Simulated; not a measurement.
# LiCl (P6_3mc): convergence test of the k-point mesh from a Python script

How fine a k-point mesh does LiCl (P6_3mc) need? Aim: a convergence test of the k-point mesh, for LiCl (P6_3mc), run from a script.

All numbers are computed with an electronic-structure code through its Python package. Level of theory: DFT LDA, plane waves, PAW.

**1. The structure**

The structure is hexagonal, space group P6_3mc (No. 186). The conventional cell has a = 3.925 Å, b = 3.925 Å, c = 6.357 Å, α = 90.00°, β = 90.00°, γ = 120.00°. Around Li (site symmetry 3m) lie 4 Cl at 2.40 Å. Cl (site symmetry 3m) is surrounded by 4 Li at 2.40 Å.

No structure file is read: the coordinates are typed or built in the script.

**2. Script**

licl.py reads:

```python
'''Convergence of LiCl with the k-point mesh.'''

from dataclasses import dataclass
import warnings

import dft as az
import matplotlib.pyplot as plt


@dataclass
class Settings:
    scf_tol: float = 1e-08
    max_scf: int = 150
    cutoff_ev: int = 420


opts = Settings()

warnings.simplefilter('ignore', az.DeckWarning)

xtal = (
    az.Lattice.of((3.924882, 0.0, 0.0), (-1.962441, 3.399048, 0.0), (0.0, 0.0, 6.357161))
    .atom('Li', (2 / 3, 1 / 3, 0.876017))
    .atom('Li', (1 / 3, 2 / 3, 0.376017))
    .atom('Cl', (2 / 3, 1 / 3, 0.498984))
    .atom('Cl', (1 / 3, 2 / 3, 0.998984))
)

job = (
    xtal.calculation()
    .scf(tolerance=opts.scf_tol, max_iterations=opts.max_scf)
    .functional(az.Functional.LDA)
    .mixing('anderson')
    .occupations(az.OccupationsMethod.FIXED)
    .accuracy('low')
    .basis(opts.cutoff_ev, xc_grid=2)  # cutoff of the orbital basis
    .eigensolver('davidson', full_accuracy=True)
    .band_table()  # levels at the mesh points
)

rows = []
for value in [(2, 2, 1), (3, 3, 2), (4, 4, 2), (5, 5, 3), (7, 7, 4), (8, 8, 5)]:
    summary = job.kpoints(*value).run().report
    rows.append((value, summary['free_energy_ev'] / len(summary['lattice']['sites']), summary['n_iterations'], summary['gap_by_band_count_ev'], summary['n_kpoints']))

print('        mesh   F/atom (eV)    iterations  gap by band count (eV)      k-points')
for row in rows:
    print(f'{str(row[0]):>12s}  {row[1]:12.5f}  {row[2]:12d}  {row[3]:22.3f}  {row[4]:12d}')

# differences from the last row
for row in rows[:-1]:
    shift = 1000 * (row[1] - rows[-1][1])
    print(f'{row[0]}: {shift:+.2f} meV/atom' + ('  (within 5 meV)' if abs(shift) < 5 else ''))
plt.figure(figsize=(4.5, 3))
plt.plot([str(row[0]) for row in rows], [1000 * (row[1] - rows[-1][1]) for row in rows], 'o-')
plt.xlabel('mesh')
plt.ylabel('F - F(last) (meV/atom)')
plt.tight_layout()
plt.savefig('kconv.png', dpi=100)
```

**3. What the engine is handed**

The engine receives this input (first run):

```yaml
crystal:
  lattice:
    - [3.924882, 0.0, 0.0]
    - [-1.962441, 3.399048, 0.0]
    - [0.0, 0.0, 6.357161]
  atoms:
    - { symbol: Li, position: [0.6666666666666666, 0.3333333333333333, 0.876017] }
    - { symbol: Li, position: [0.3333333333333333, 0.6666666666666666, 0.376017] }
    - { symbol: Cl, position: [0.6666666666666666, 0.3333333333333333, 0.498984] }
    - { symbol: Cl, position: [0.3333333333333333, 0.6666666666666666, 0.998984] }
accuracy: low
basis:
  ecutwfc: 420.0
  xc_grid: 2
kpoints:
  mp_grid:
    grid: [2, 2, 1]
hamiltonian:
  xc: lda
scf:
  max_iter: 150
  convergence:
    dr2_threshold: 1.0e-08
  mixing:
    algorithm: anderson
  occupations:
    method: fixed
  eigensolver:
    kind: davidson
    full_accuracy: true
output:
  eigenvalues: true
```

**4. Running it**

Started as:

```sh
$ python licl.py
```

What it wrote:

```text
        mesh   F/atom (eV)    iterations  gap by band count (eV)      k-points
   (2, 2, 1)    -624.62977             7                   5.477             2
   (3, 3, 2)    -624.67789             7                   5.511             6
   (4, 4, 2)    -624.68175             7                   5.515             8
   (5, 5, 3)    -624.68210             7                   5.515            10
   (7, 7, 4)    -624.68214             7                   5.515            24
   (8, 8, 5)    -624.68214             7                   5.515            30
(2, 2, 1): +52.37 meV/atom
(3, 3, 2): +4.25 meV/atom  (within 5 meV)
(4, 4, 2): +0.39 meV/atom  (within 5 meV)
(5, 5, 3): +0.04 meV/atom  (within 5 meV)
(7, 7, 4): +0.00 meV/atom  (within 5 meV)
```

Run time: 22 s. Hardware: 1 thread of Arm Neoverse V2, shared host; peak memory 0.41 GiB.

**5. What changed from run to run**

The engine's inputs for some of the other runs:

Run 2, against run 1:

```diff
@@ -17 +17 @@
-    grid: [2, 2, 1]
+    grid: [3, 3, 2]
```

Run 3, against run 1:

```diff
@@ -17 +17 @@
-    grid: [2, 2, 1]
+    grid: [4, 4, 2]
```

Run 6, against run 1:

```diff
@@ -17 +17 @@
-    grid: [2, 2, 1]
+    grid: [8, 8, 5]
```

**6. The engine's runs**

The 6 runs, in the order started:

| run | k mesh | energy from run 6 (meV/atom) | gap on the mesh (eV) | SCF cycles | CPU time (s) |
| --- | --- | --- | --- | --- | --- |
| 1 | [2, 2, 1] | 52.37 | 5.48 | 7 | 0.43 |
| 2 | [3, 3, 2] | 4.25 | 5.51 | 7 | 1.4 |
| 3 | [4, 4, 2] | 0.39 | 5.51 | 7 | 1.6 |
| 4 | [5, 5, 3] | 0.04 | 5.52 | 7 | 2.8 |
| 5 | [7, 7, 4] | 0.00 | 5.52 | 7 | 6.4 |
| 6 | [8, 8, 5] | 0.00 | 5.52 | 7 | 8.2 |

**7. Results**

| quantity | value |
| --- | --- |
| runs compared | 6 |
| last run but one, from the last | +0.00 meV/atom |
| within 5 meV/atom of the last run from | [3, 3, 2] |

What this shows: From 3×3×2 on it stays within 5 meV an atom of the value at 8×8×5; the first row (2×2×1) is off by 52.4 meV and the last but one by 0.00 meV. Reading the output:
- This cell is a computed structure, which may not be the phase found in nature.
- Shifts are counted from the finest mesh, which is itself no proven limit.
